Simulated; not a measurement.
# AlPt: a trial structure relaxed, part 2 of 2

Where does this trial cell of AlPt go when cell and atoms are let free?

DFT PBE, scalar-relativistic, plane waves, PAW.

**4. Final relaxation**

The end of the coarse run is made exact in the group found at a tolerance of 0.06 Å and reduced to its primitive cell.

Input file input.yaml:

```yaml
crystal:
  lattice:
    - [2.9732459445, 0.0, 0.0]
    - [-1.4866229723, 2.5749065196, 0.0]
    - [0.0, 0.0, 3.9955239999]
  atoms:
    - { symbol: Al, position: [0.0, 0.0, 0.5] }
    - { symbol: Pt, position: [0.6666666667, 0.3333333333, 0.0] }
basis:
  ecutwfc: 420
kpoints:
  mp_grid: { grid: [24, 24, 14] }
hamiltonian:
  xc: pbe
scf:
  occupations: { method: gaussian, width: 0.1 }
output:
  forces: true
  stress: true
  eigenvalues: true
  write_density: true
  write_potential: true
  elf: true
  volumetric_format: npy
relax:
  adjacent_minimum: "off"
  f_tol: 0.01
  max_steps: 80
  cell: { stress_tol: 0.05 }
```

The run is started by

```bash
$ dft run input.yaml --threads 1 --pin off --max-ram 2560MiB --backend cpu --events-out ev --progress --plain --runs-dir out
```

Output:

```text
Warning: RAYON_NUM_THREADS=1 ignored (pool sized by the plan → 1); use --threads N
Engine: dft, x86_64-unknown-linux-gnu
Pseudopotentials: kind: paw
Pseudopotential: Al, paw, valence charge 3, recommended cutoff 420 eV (normal), Al.paw
Pseudopotential: Pt, paw, valence charge 18, recommended cutoff 420 eV (normal), Pt.paw
Functional definition: PBE
  parameter kappa = 0.804
  parameter beta = 0.06672455060314922
  exchange = pbe_x(kappa = kappa, mu = beta*pi^2/3)
  correlation = pbe_c(beta = beta)
Crystal: 2 atoms, lattice volume = 30.589 Å³
Basis set: ecut = 420 eV, 577 PW (Γ), exchange–correlation on 40×40×54 points (8 copies of the dense FFT grid, shifted against one another)
Bands: 15, of which v1, the nominal top of the filled ones, is band 11 counted from 1 (10 counted from 0)
Symmetry: 12 space group operations
Space group: P-6m2 (ITA 187), of the structure as read, at distance tolerance 3.1e-5 Å
k-points: 488 of 8064 (time reversal used)
Non-local potential: Al, projectors of the file, l = 0: 2, l = 1: 2, l = 2: 1
Non-local potential: Pt, projectors of the file, l = 0: 3, l = 1: 2, l = 2: 2, l = 3: 1
PAW form: soft (Blöchl's): semilocal exchange-correlation on the pseudo side does not see the compensation charge
PAW one-centre angular grid: Al, 110 points (default); XC on 64 Gauss nodes
PAW one-centre angular grid: Pt, 590 points (default); XC on 64 Gauss nodes
Initial density: superposition of atomic densities (neutral atoms: chi_scale 0, normalization atom), corrected by the library's trained network
Initial wavefunctions: pseudopotential atomic-orbital guess
Functional: x = pbe(κ = 0.804, μ = 0.2195149727645171), c = pbe(β = 0.06672455060314922)
SCF iter   1: F=—  HF=-13062.113388 eV  |F-HF|=—  |Δ(HF+E_count)|=         —  Δρ=4.45e-3  dr2=3.56e-3  ethr=1.77e-3  ⟨swp⟩=5.1  Hψ=36447  notcnv=0
preconditioner: auto → none  [metal: Δε(μ)=0.024 eV  Ē_g=9.982 eV  σ=0.100 eV  W_gap=0.13  n_scr=8 (ndim 8)  ℏωp=24.2 eV  f_vac=0.000  D(μ)=0.50/eV (n_scr^D=2)  sad-step TF]
SCF iter   2: F=—  HF=-13062.114204 eV  |F-HF|=—  |Δ(HF+E_count)|=   8.16e-4  Δρ=2.68e-3  dr2=2.08e-3  ethr=1.70e-5  ⟨swp⟩=2.1  Hψ=13411  notcnv=0
SCF iter   3: F=—  HF=-13062.113944 eV  |F-HF|=—  |Δ(HF+E_count)|=   2.59e-4  Δρ=3.98e-4  dr2=5.58e-5  ethr=9.89e-6  ⟨swp⟩=2.2  Hψ=9929  notcnv=0
SCF iter   4: F=—  HF=-13062.113911 eV  |F-HF|=—  |Δ(HF+E_count)|=   3.38e-5  Δρ=7.25e-5  dr2=1.62e-6  ethr=2.66e-7  ⟨swp⟩=2.4  Hψ=11045  notcnv=0
iter 5 did not close the SCF: its close was put off for the readings that it lacked (scf_convergence_deferred on its scf_iter line)
SCF iter   5: F=-13062.113910 eV  HF=-13062.113910 eV  |F-HF|=3.19e-9  |Δ(HF+E_count)|=   6.07e-8  Δρ=9.65e-6  dr2=1.94e-8  ethr=7.73e-9  ⟨swp⟩=2.1  Hψ=9989  notcnv=0
SCF iter   6: F=-13062.113911 eV  HF=-13062.113911 eV  |F-HF|=5.09e-11  |Δ(HF+E_count)|=   8.55e-9  Δρ=1.25e-6  dr2=3.20e-10  ethr=9.24e-11  ⟨swp⟩=5.5  Hψ=37604  notcnv=0
the search or the solves at the SCF's close seem to have found levels that the self-consistency loop had missed (the run counts 1). By its estimate they hold under 1e-12 electrons; where the run keeps them, the occupations were computed again with them
SCF 1 converged in 6 iterations: F = -13062.113911 eV  dr2 = 3.20e-10
relax step   1: F+E_penalty+E_count = -13062.11391050 eV  Δ(F+E_penalty+E_count) = +0.000e0 eV  max|allowed force component| = 4.626e-18 eV/Å  Δτ_max = 0.0000 Å  P = -0.587 GPa  Ω = 30.589 Å³  (6 SCF iters, dr2 threshold 1.00e-7 eV, accepted)
Crystal: 2 atoms, lattice volume = 30.518 Å³
Initial density: handed on by an earlier stage of this run
Initial wavefunctions: those handed on with the density
iter 1 solved again at ethr=4.17e-7 eV; its pass at ethr=3.10e-3 eV (dr2=8.76e-5 eV) is discarded
SCF iter   1: F=—  HF=-13062.114903 eV  |F-HF|=—  |Δ(HF+E_count)|=         —  Δρ=5.85e-4  dr2=5.44e-5  ethr=4.17e-7  ⟨swp⟩=2.5  Hψ=49543  notcnv=0
preconditioner: auto → none  [metal: Δε(μ)=0.024 eV  Ē_g=10.022 eV  σ=0.100 eV  W_gap=0.14  n_scr=8 (ndim 8)  ℏωp=24.2 eV  f_vac=0.000  D(μ)=0.54/eV (n_scr^D=2)]
SCF iter   2: F=—  HF=-13062.114866 eV  |F-HF|=—  |Δ(HF+E_count)|=   3.75e-5  Δρ=2.78e-4  dr2=9.64e-6  ethr=2.59e-7  ⟨swp⟩=1.0  Hψ=7326  notcnv=0
iter 3 did not close the SCF: its close was put off for the readings that it lacked (scf_convergence_deferred on its scf_iter line)
SCF iter   3: F=-13062.114864 eV  HF=-13062.114864 eV  |F-HF|=6.98e-8  |Δ(HF+E_count)|=   1.57e-6  Δρ=2.70e-5  dr2=1.29e-7  ethr=4.59e-8  ⟨swp⟩=1.9  Hψ=9535  notcnv=0
iter 4 did not close the SCF: its close was put off for the readings that it lacked (scf_convergence_deferred on its scf_iter line)
SCF iter   4: F=-13062.114864 eV  HF=-13062.114864 eV  |F-HF|=6.26e-10  |Δ(HF+E_count)|=   1.35e-8  Δρ=5.07e-6  dr2=2.96e-9  ethr=6.15e-10  ⟨swp⟩=2.3  Hψ=11633  notcnv=0
iter 5 did not close the SCF: its close was put off for the readings that it lacked (scf_convergence_deferred on its scf_iter line)
SCF iter   5: F=-13062.114864 eV  HF=-13062.114864 eV  |F-HF|=2.18e-11  |Δ(HF+E_count)|=   1.01e-9  Δρ=6.70e-7  dr2=5.69e-11  ethr=1.41e-11  ⟨swp⟩=2.2  Hψ=11703  notcnv=0
SCF iter   6: F=-13062.114864 eV  HF=-13062.114864 eV  |F-HF|=3.64e-12  |Δ(HF+E_count)|=  3.27e-11  Δρ=9.03e-8  dr2=1.56e-12  ethr=1.00e-12  ⟨swp⟩=4.0  Hψ=30075  notcnv=0
SCF 2 converged in 6 iterations: F = -13062.114864 eV  dr2 = 1.56e-12
relax step   2: F+E_penalty+E_count = -13062.11486420 eV  Δ(F+E_penalty+E_count) = -9.537e-4 eV  max|allowed force component| = 2.313e-17 eV/Å  Δτ_max = 0.0000 Å  P = +0.097 GPa  Ω = 30.518 Å³  energy of the carried Pulay correction = +3.577e-5 eV  (6 SCF iters, dr2 threshold 2.00e-7 eV, accepted)
Crystal: 2 atoms, lattice volume = 30.554 Å³
iter 1 solved again at ethr=9.24e-8 eV; its pass at ethr=3.10e-3 eV (dr2=1.94e-5 eV) is discarded
SCF iter   1: F=—  HF=-13062.114884 eV  |F-HF|=—  |Δ(HF+E_count)|=         —  Δρ=1.72e-4  dr2=1.66e-5  ethr=9.24e-8  ⟨swp⟩=2.2  Hψ=42607  notcnv=0
preconditioner: auto → none  [metal: Δε(μ)=0.033 eV  Ē_g=10.016 eV  σ=0.100 eV  W_gap=0.18  n_scr=8 (ndim 8)  ℏωp=24.2 eV  f_vac=0.000  D(μ)=0.55/eV (n_scr^D=2)]
SCF iter   2: F=—  HF=-13062.114853 eV  |F-HF|=—  |Δ(HF+E_count)|=   3.09e-5  Δρ=5.49e-5  dr2=1.12e-6  ethr=7.92e-8  ⟨swp⟩=1.7  Hψ=9265  notcnv=0
SCF iter   3: F=—  HF=-13062.114852 eV  |F-HF|=—  |Δ(HF+E_count)|=   3.04e-7  Δρ=1.30e-5  dr2=5.16e-8  ethr=5.35e-9  ⟨swp⟩=1.3  Hψ=7977  notcnv=0
iter 4 did not close the SCF: its close was put off for the readings that it lacked (scf_convergence_deferred on its scf_iter line)
SCF iter   4: F=-13062.114852 eV  HF=-13062.114852 eV  |F-HF|=4.62e-10  |Δ(HF+E_count)|=   8.55e-9  Δρ=2.76e-6  dr2=1.19e-9  ethr=2.45e-10  ⟨swp⟩=2.2  Hψ=10098  notcnv=0
iter 5 did not close the SCF: its close was put off for the readings that it lacked (scf_convergence_deferred on its scf_iter line)
SCF iter   5: F=-13062.114852 eV  HF=-13062.114852 eV  |F-HF|=1.09e-11  |Δ(HF+E_count)|=  4.18e-11  Δρ=6.01e-7  dr2=4.41e-11  ethr=5.65e-12  ⟨swp⟩=2.5  Hψ=12782  notcnv=0
SCF iter   6: F=-13062.114852 eV  HF=-13062.114852 eV  |F-HF|=3.64e-12  |Δ(HF+E_count)|=  2.55e-11  Δρ=9.35e-8  dr2=2.78e-12  ethr=1.00e-12  ⟨swp⟩=4.0  Hψ=29894  notcnv=0
SCF 3 converged in 6 iterations: F = -13062.114852 eV  dr2 = 2.78e-12
relax step   3: F+E_penalty+E_count = -13062.11485242 eV  Δ(F+E_penalty+E_count) = +1.178e-5 eV  max|allowed force component| = 2.313e-17 eV/Å  Δτ_max = 0.0000 Å  P = -0.081 GPa  Ω = 30.554 Å³  energy of the carried Pulay correction = +2.167e-5 eV  (6 SCF iters, accepted)
Crystal: 2 atoms, lattice volume = 30.538 Å³
iter 1 solved again at ethr=1.82e-8 eV; its pass at ethr=3.10e-3 eV (dr2=3.83e-6 eV) is discarded
SCF iter   1: F=—  HF=-13062.114891 eV  |F-HF|=—  |Δ(HF+E_count)|=         —  Δρ=7.56e-5  dr2=3.27e-6  ethr=1.82e-8  ⟨swp⟩=2.3  Hψ=42638  notcnv=0
preconditioner: auto → none  [metal: Δε(μ)=0.029 eV  Ē_g=10.018 eV  σ=0.100 eV  W_gap=0.16  n_scr=8 (ndim 8)  ℏωp=24.2 eV  f_vac=0.000  D(μ)=0.55/eV (n_scr^D=2)]
SCF iter   2: F=—  HF=-13062.114864 eV  |F-HF|=—  |Δ(HF+E_count)|=   2.77e-5  Δρ=2.54e-5  dr2=2.49e-7  ethr=1.56e-8  ⟨swp⟩=2.0  Hψ=9806  notcnv=0
iter 3 did not close the SCF: its close was put off for the readings that it lacked (scf_convergence_deferred on its scf_iter line)
SCF iter   3: F=-13062.114863 eV  HF=-13062.114863 eV  |F-HF|=4.19e-9  |Δ(HF+E_count)|=   6.37e-8  Δρ=5.40e-6  dr2=7.61e-9  ethr=1.19e-9  ⟨swp⟩=1.4  Hψ=8169  notcnv=0
iter 4 did not close the SCF: its close was put off for the readings that it lacked (scf_convergence_deferred on its scf_iter line)
SCF iter   4: F=-13062.114863 eV  HF=-13062.114863 eV  |F-HF|=7.28e-12  |Δ(HF+E_count)|=   1.19e-9  Δρ=8.88e-7  dr2=1.05e-10  ethr=3.62e-11  ⟨swp⟩=2.3  Hψ=10241  notcnv=0
iter 5 did not close the SCF: its close was put off for the readings that it lacked (scf_convergence_deferred on its scf_iter line)
SCF iter   5: F=-13062.114863 eV  HF=-13062.114863 eV  |F-HF|=7.28e-12  |Δ(HF+E_count)|=  2.18e-11  Δρ=2.06e-7  dr2=4.55e-12  ethr=1.00e-12  ⟨swp⟩=2.2  Hψ=12236  notcnv=0
SCF iter   6: F=-13062.114863 eV  HF=-13062.114863 eV  |F-HF|=3.64e-12  |Δ(HF+E_count)|=  5.46e-12  Δρ=3.44e-8  dr2=1.57e-13  ethr=1.00e-12  ⟨swp⟩=3.2  Hψ=26896  notcnv=0
SCF 4 converged in 6 iterations: F = -13062.114863 eV  dr2 = 1.57e-13
relax step   4: F+E_penalty+E_count = -13062.11486344 eV  Δ(F+E_penalty+E_count) = -1.102e-5 eV  max|allowed force component| = 1.619e-17 eV/Å  Δτ_max = 0.0000 Å  P = -0.000 GPa  Ω = 30.538 Å³  energy of the carried Pulay correction = +2.805e-5 eV  (6 SCF iters, accepted)
Initial wavefunctions: pseudopotential atomic-orbital guess (no wavefunctions were taken with the density)
iter 1 solved again at ethr=1.11e-8 eV; its pass at ethr=3.10e-3 eV (dr2=2.33e-6 eV) is discarded
SCF iter   1: F=—  HF=-13062.114864 eV  |F-HF|=—  |Δ(HF+E_count)|=         —  Δρ=1.45e-5  dr2=1.19e-8  ethr=1.11e-8  ⟨swp⟩=3.2  Hψ=56506  notcnv=0
preconditioner: auto → none  [metal: Δε(μ)=0.030 eV  Ē_g=10.019 eV  σ=0.100 eV  W_gap=0.17  n_scr=8 (ndim 8)  ℏωp=24.2 eV  f_vac=0.000  D(μ)=0.55/eV (n_scr^D=2)]
SCF iter   2: F=—  HF=-13062.114837 eV  |F-HF|=—  |Δ(HF+E_count)|=   2.69e-5  Δρ=6.80e-6  dr2=2.73e-9  ethr=5.68e-11  ⟨swp⟩=2.3  Hψ=12126  notcnv=0
SCF iter   3: F=—  HF=-13062.114837 eV  |F-HF|=—  |Δ(HF+E_count)|=   3.06e-9  Δρ=2.74e-6  dr2=3.57e-10  ethr=1.30e-11  ⟨swp⟩=2.0  Hψ=9681  notcnv=0
iter 4 did not close the SCF: its close was put off for the readings that it lacked (scf_convergence_deferred on its scf_iter line)
SCF iter   4: F=-13062.114837 eV  HF=-13062.114837 eV  |F-HF|=1.46e-11  |Δ(HF+E_count)|=  8.86e-10  Δρ=2.91e-7  dr2=7.70e-12  ethr=1.70e-12  ⟨swp⟩=2.3  Hψ=11277  notcnv=0
iter 5 did not close the SCF: its close was put off for the readings that it lacked (scf_convergence_deferred on its scf_iter line)
SCF iter   5: F=-13062.114837 eV  HF=-13062.114837 eV  |F-HF|=9.09e-12  |Δ(HF+E_count)|=  1.27e-11  Δρ=5.70e-8  dr2=2.56e-13  ethr=1.00e-12  ⟨swp⟩=1.0  Hψ=7320  notcnv=0
iter 6 did not close the SCF: its close was put off for the readings that it lacked (scf_convergence_deferred on its scf_iter line)
SCF iter   6: F=-13062.114837 eV  HF=-13062.114837 eV  |F-HF|=3.64e-12  |Δ(HF+E_count)|=  1.82e-12  Δρ=7.38e-9  dr2=8.91e-15  ethr=1.00e-12  ⟨swp⟩=1.0  Hψ=7320  notcnv=0
iter 7 did not close the SCF: its close was put off for the readings that it lacked (scf_convergence_deferred on its scf_iter line)
SCF iter   7: F=-13062.114837 eV  HF=-13062.114837 eV  |F-HF|=0.00e0  |Δ(HF+E_count)|=  1.82e-12  Δρ=1.50e-9  dr2=5.32e-16  ethr=1.00e-12  ⟨swp⟩=1.0  Hψ=7320  notcnv=0
SCF iter   8: F=-13062.114837 eV  HF=-13062.114837 eV  |F-HF|=1.82e-12  |Δ(HF+E_count)|=  5.46e-12  Δρ=5.46e-10  dr2=7.79e-17  ethr=1.00e-12  ⟨swp⟩=2.0  Hψ=18399  notcnv=0
SCF 5 converged in 8 iterations: F = -13062.114837 eV  dr2 = 7.79e-17
relax step   5: F+E_penalty+E_count = -13062.11483667 eV  Δ(F+E_penalty+E_count) = +2.677e-5 eV  max|allowed force component| = 2.776e-17 eV/Å  Δτ_max = 0.0000 Å  P = -0.001 GPa  Ω = 30.538 Å³  stress off target by 2.43e-3 GPa  SCF on the basis re-selected at this cell (its energy is not comparable with the rows above)  (8 SCF iters)
basis re-selected at this cell: Δ(F+E_penalty+E_count) = +2.677e-5 eV, ΔP = -0.001 GPa vs the last step (what re-selecting the basis moved, of the pressure what is left beyond the Pulay correction that the steps carried, after the strain that the cell walked since its last selection, with what the two solves' SCF thresholds leave and, on support functions, any second-order correction that the steps lacked; it is no measure of the basis error at this ecutwfc). This SCF's stress stands 2.43e-3 GPa from its target on what of the cell is left free (relax.cell.stress_tol is 5.00e-2 GPa) and its largest allowed force component is 2.78e-17 eV/Å (relax.f_tol is 1.00e-2 eV/Å): within both
SCF converged after 8 iterations
Free energy (F): -13062.114837 eV
Harris-Foulkes:  -13062.114837 eV  (|F-HF|=1.82e-12)
Internal energy: -13062.112108 eV  (E = F + TS)
E sigma→0 (E₀):  -13062.113472 eV
Entropy (-TS):   -0.002729 eV (-1.364 meV/atom)
Fermi energy:    16.160878 eV
--- Per-component energies (eV) ---
  E_band       = -233.415494
  E_kinetic    = 663.110269
  E_local      = -2309.524156  (includes V_loc(G=0)·N_el)
  E_nonlocal   = 209.158278
  E_hartree    = 914.814311
  E_xc         = -302.819451
  E_vxc        = -333.535188  (∫ρ·V_xc dr)
  E_paw        = -9921.381031  (= ΣΔE_a)
  E_vpaw       = -292.253511  (= ΣTr[D̂ρ^β])
  E_aug_tail   = 0.000193  (compensation charges beyond the density's cutoff)
  E_ewald      = -2315.470520
  E_smearing   = -0.002729  (= −TS)
  E_closure    = 0.000000  (closes the sum)
  Σ components = -13062.114837   (vs F -13062.114837, Δ=0.00e0)
--- Forces (eV/Å), atoms counted from 1 ---
  atom   1  Al     0.00000000     0.00000000     0.00000000
  atom   2  Pt    -0.00000000    -0.00000000     0.00000000
  max |Σ_I F_I| component: 1.85e-17 eV/Å
--- Stress (GPa, compression-positive) ---
       -0.000042      -0.000000       0.000000
       -0.000000      -0.000042       0.000000
        0.000000       0.000000      -0.002435
  P = ⅓ Tr σ = -0.0008 GPa (-0.008 kbar)
--- Band table (eV; the first three rows and the last of 488) ---
  k-point 0: bands = ["-82.6685", "-37.0608", "-36.7695", "-36.7695", "4.9512", "10.0996", "12.3559", "12.3559", "13.5878", "13.5878", "14.8128", "19.9671", "26.2125", "26.2125", "27.5687"]
  k-point 1: bands = ["-82.6685", "-37.0610", "-36.7695", "-36.7695", "5.0104", "10.0703", "12.3577", "12.3577", "13.5757", "13.5757", "14.5514", "20.3053", "26.3075", "26.3075", "27.6035"]
  k-point 2: bands = ["-82.6685", "-37.0615", "-36.7695", "-36.7695", "5.1870", "9.9702", "12.3629", "12.3629", "13.5424", "13.5424", "13.9447", "21.1452", "26.5844", "26.5844", "27.7054"]
  k-point 487: bands = ["-82.6601", "-37.0411", "-36.8849", "-36.8829", "10.1842", "10.4720", "11.4639", "12.2695", "12.9636", "14.3694", "17.7585", "18.5185", "19.3773", "19.7302", "20.0184"]
--- Relaxed structure (4 steps of the walk, 4 accepted, 1 SCFs on fresh bases) ---
  F+E_penalty+E_count = -13062.11483667 eV   max|allowed force component| = 2.776e-17 eV/Å   (the final SCF, on the basis selected at the relaxed cell)
  cell:  # Å, volume = 30.5380 Å³
    - [2.9805567032213, 2.8938345084377628e-11, 0.0]
    - [-1.4902783516357114, 2.581237822395172, 0.0]
    - [0.0, 0.0, 3.9693153286813065]
  atoms:
    - { symbol: Al, position: [-2.7755575615628914e-17, 8.726212974839159e-35, 0.5] }
    - { symbol: Pt, position: [0.6666666666666667, 0.3333333333333333, 0.0] }
```

It took 3.5 min on 1 thread of Intel Xeon at 2.50GHz (Skylake/Cascade Lake), shared host; peak memory 0.58 GiB.

Step by step:

```csv
step,E - E(step 1) (eV/cell),largest force component (eV/Å),pressure (GPa),volume (Å³)
1,0.0000,0.0000,-0.59,30.59
2,-0.0010,0.0000,0.10,30.52
3,-0.0009,0.0000,-0.08,30.55
4,-0.0010,0.0000,0.00,30.54
5,-0.0009,0.0000,0.00,30.54
```

Step 1 is the start. Step 5 repeats the geometry before it on a plane-wave basis chosen anew for that cell, so its energy need not be comparable with the rows above.

|  | before | after | change |
| --- | --- | --- | --- |
| a (Å) | 2.973 | 2.981 | +0.2 % |
| b (Å) | 2.973 | 2.981 | +0.2 % |
| c (Å) | 3.996 | 3.969 | -0.7 % |
| volume (Å³/atom) | 15.29 | 15.27 | -0.2 % |
| shortest distance (Å) | 2.634 | 2.627 | -0.3 % |
| space group (0.01 Å) | P-6m2 | P-6m2 | same |

The run keeps the 12 symmetry operations of the start, so it could not have lowered the symmetry.

Density in a lattice plane of the grid's cell (edges 2.98 and 3.97 Å, at 0.000 of the third edge), which holds Al.

Ten even steps from '0' (0.06 e/Å³) to '9' (1.53 e/Å³):
```
111123468886432111
111122345654322111
111112233333221111
111111222222211111
111111111111111111
111111111111111111
000011111011111000
000000100000100000
000000000000000000
000000000000000000
000000000000000000
000000100000100000
000011111011111000
111111111111111111
111111111111111111
111111222222211111
111112233333221111
111122345654322111
111123468886432111
111123579997532111
```
Columns run along the first of these edges and rows up along the second, over one cell in 18 and 20 even steps from the bottom left corner. Atoms in the plane (fractional): Al at (1.00, 0.50).

ELF in the same plane.

Values, 12 rows by 10 columns:
```
0.27 0.27 0.26 0.28 0.34 0.36 0.34 0.28 0.26 0.27
0.38 0.37 0.35 0.31 0.29 0.29 0.29 0.31 0.35 0.37
0.47 0.49 0.49 0.43 0.35 0.32 0.35 0.43 0.49 0.49
0.17 0.28 0.49 0.51 0.43 0.39 0.43 0.51 0.49 0.28
0.05 0.04 0.21 0.46 0.47 0.43 0.47 0.46 0.21 0.04
0.20 0.08 0.08 0.36 0.46 0.44 0.46 0.36 0.07 0.09
0.05 0.04 0.21 0.46 0.47 0.43 0.47 0.46 0.21 0.04
0.17 0.28 0.49 0.51 0.43 0.39 0.43 0.51 0.49 0.28
0.47 0.49 0.49 0.43 0.35 0.32 0.35 0.43 0.49 0.49
0.38 0.37 0.35 0.31 0.29 0.29 0.29 0.31 0.35 0.37
0.27 0.27 0.26 0.28 0.34 0.36 0.34 0.28 0.26 0.27
0.23 0.23 0.24 0.29 0.38 0.42 0.38 0.29 0.24 0.23
```
Columns run along the first of these edges and rows up along the second, over one cell in 10 and 12 even steps from the bottom left corner. Atoms in the plane (fractional): Al at (1.00, 0.50).

Both are smooth fields of the valence electrons: close to the nuclei they are not physical.

The highest ELF values outside the cores: 0.58 on the Al–Pt line, 1.1 Å from Al.

**5. Summary of results**

This closing draws on all 2 parts. Changes of volume or cell count from the first structure of part 1.

| quantity | value |
| --- | --- |
| symmetry at the end (tolerance 0.05 Å) | space group P-6m2 (No. 187) |
| conventional cell | a = 2.981 Å, b = 2.981 Å, c = 3.969 Å, α = 90.00°, β = 90.00°, γ = 120.00° |
| volume | 15.27 Å³/atom |
| energy over the elements | -0.80 eV/atom |
| gap on the mesh | none (metal) |

In words: The space group P-6m2 (No. 187) is kept, and the volume per atom grows by 9.3 % from the first guess. A negative formation energy is needed for stability but isn't enough; other structures and compounds were not set against it here. No finished test with a distortion of lower symmetry is shown, so the end may be a saddle point. The runs treat Pt without spin-orbit coupling.
